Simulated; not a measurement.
A first try at a convergence test of the plane-wave cutoff of Zn₃Sb, space group I4/mmm, using the program through its Python package.

`zn3sb.py`:
```python
import dft as az

FILLING = "Methfessel-Paxton"

structure = (
    az.Lattice.of((-2.072491, 2.072491, 4.270606), (2.072491, -2.072491, 4.270606), (2.072491, 2.072491, -4.270606))
    .atom("Zn", (0.75, 0.25, 0.5))
    .atom("Zn", (0.25, 0.75, 0.5))
    .atom("Zn", (0.5, 0.5, 0.0))
    .atom("Sb", (0.0, 0.0, 0.0))
)

model = structure.calculation()
model = model.functional(az.Functional.PBE)
model = model.occupations(FILLING)
model = model.forces()
model = model.stress()

rows = []
for value in [250, 300, 350, 400, 450]:
    summary = model.basis(value).run(threads=1).report
    rows.append((value, summary["free_energy_ev"] / len(summary["lattice"]["sites"]), summary["n_iterations"], sum(summary["stress_gpa"][i][i] for i in range(3)) / 3, max(abs(f) for row in summary["forces_ev_ang"] for f in row), summary["n_pw"]))

print(" cutoff (eV)   F/atom (eV)    iterations       P (GPa)  max component (eV/A)   plane waves")
for row in rows:
    print(f"{str(row[0]):>12s}  {row[1]:12.5f}  {row[2]:12d}  {row[3]:12.3f}  {row[4]:20.4f}  {row[5]:12d}")

for row in rows[:-1]:
    shift = 1000 * (row[1] - rows[-1][1])
    print(f"{row[0]}: {shift:+.2f} meV/atom" + ("  (within 2 meV)" if abs(shift) < 2 else ""))
```

```console
$ python zn3sb.py
Traceback (most recent call last):
  File "zn3sb.py", line 21, in <module>
    summary = model.basis(value).run(threads=1).report
              ~~~~~~~~~~~~~~~~~~~~~~^^^^^^^^^^^
  ...
dft.errors.InputError: no k-points: add .kpoints(mesh), or .kpoints with spacing=, density= or length=, or points= for k-points listed one by one  [kpoints.mp_grid]
$ echo $?
1
```
(Library frames cut from the traceback.)

Find the fault and give the corrected script.

The fault: the k-points aren't stated. Mended:

```diff
--- before
+++ after
@@ -2,2 +2,3 @@
 
+KGRID = (8, 8, 8)
 FILLING = "Methfessel-Paxton"
@@ -14,2 +15,3 @@
 model = model.functional(az.Functional.PBE)
+model = model.kpoints(*KGRID)
 model = model.occupations(FILLING)
```

With that change:

```console
$ python zn3sb.py
DeckWarning: basis.ecutwfc = 250 eV is below the records' recommended 420 eV, and the density's cutoff is lower with it unless basis.ecutrho_ratio is high enough to keep the records' density cutoff: compare with a run at a higher cutoff
DeckWarning: basis.ecutwfc = 300 eV is below the records' recommended 420 eV, and the density's cutoff is lower with it unless basis.ecutrho_ratio is high enough to keep the records' density cutoff: compare with a run at a higher cutoff
DeckWarning: basis.ecutwfc = 350 eV is below the records' recommended 420 eV, and the density's cutoff is lower with it unless basis.ecutrho_ratio is high enough to keep the records' density cutoff: compare with a run at a higher cutoff
DeckWarning: basis.ecutwfc = 400 eV is below the records' recommended 420 eV, and the density's cutoff is lower with it unless basis.ecutrho_ratio is high enough to keep the records' density cutoff: compare with a run at a higher cutoff
 cutoff (eV)   F/atom (eV)    iterations       P (GPa)  max component (eV/A)   plane waves
         250   -4109.15159             8         4.764                0.0000           679
         300   -4110.12858             7         2.969                0.0000           853
         350   -4110.22076             7         2.612                0.0000          1065
         400   -4110.22658             7         2.697                0.0000          1361
         450   -4110.22822             7         2.668                0.0000          1591
250: +1076.63 meV/atom
300: +99.64 meV/atom
350: +7.45 meV/atom
400: +1.64 meV/atom  (within 2 meV)
```
(Warnings from the package without file and line.)

What to keep in mind:
- Forces vanish by symmetry here and test nothing.
- Pressure is positive in compression.
- The structure comes from a database of computed cells and needn't be a stable or known phase.
- Shifts are counted from the last row, which is itself no proven limit.
- Hardware and time: 35 s on 1 thread of Arm Neoverse V1, on a shared host, peak memory 0.48 GiB.
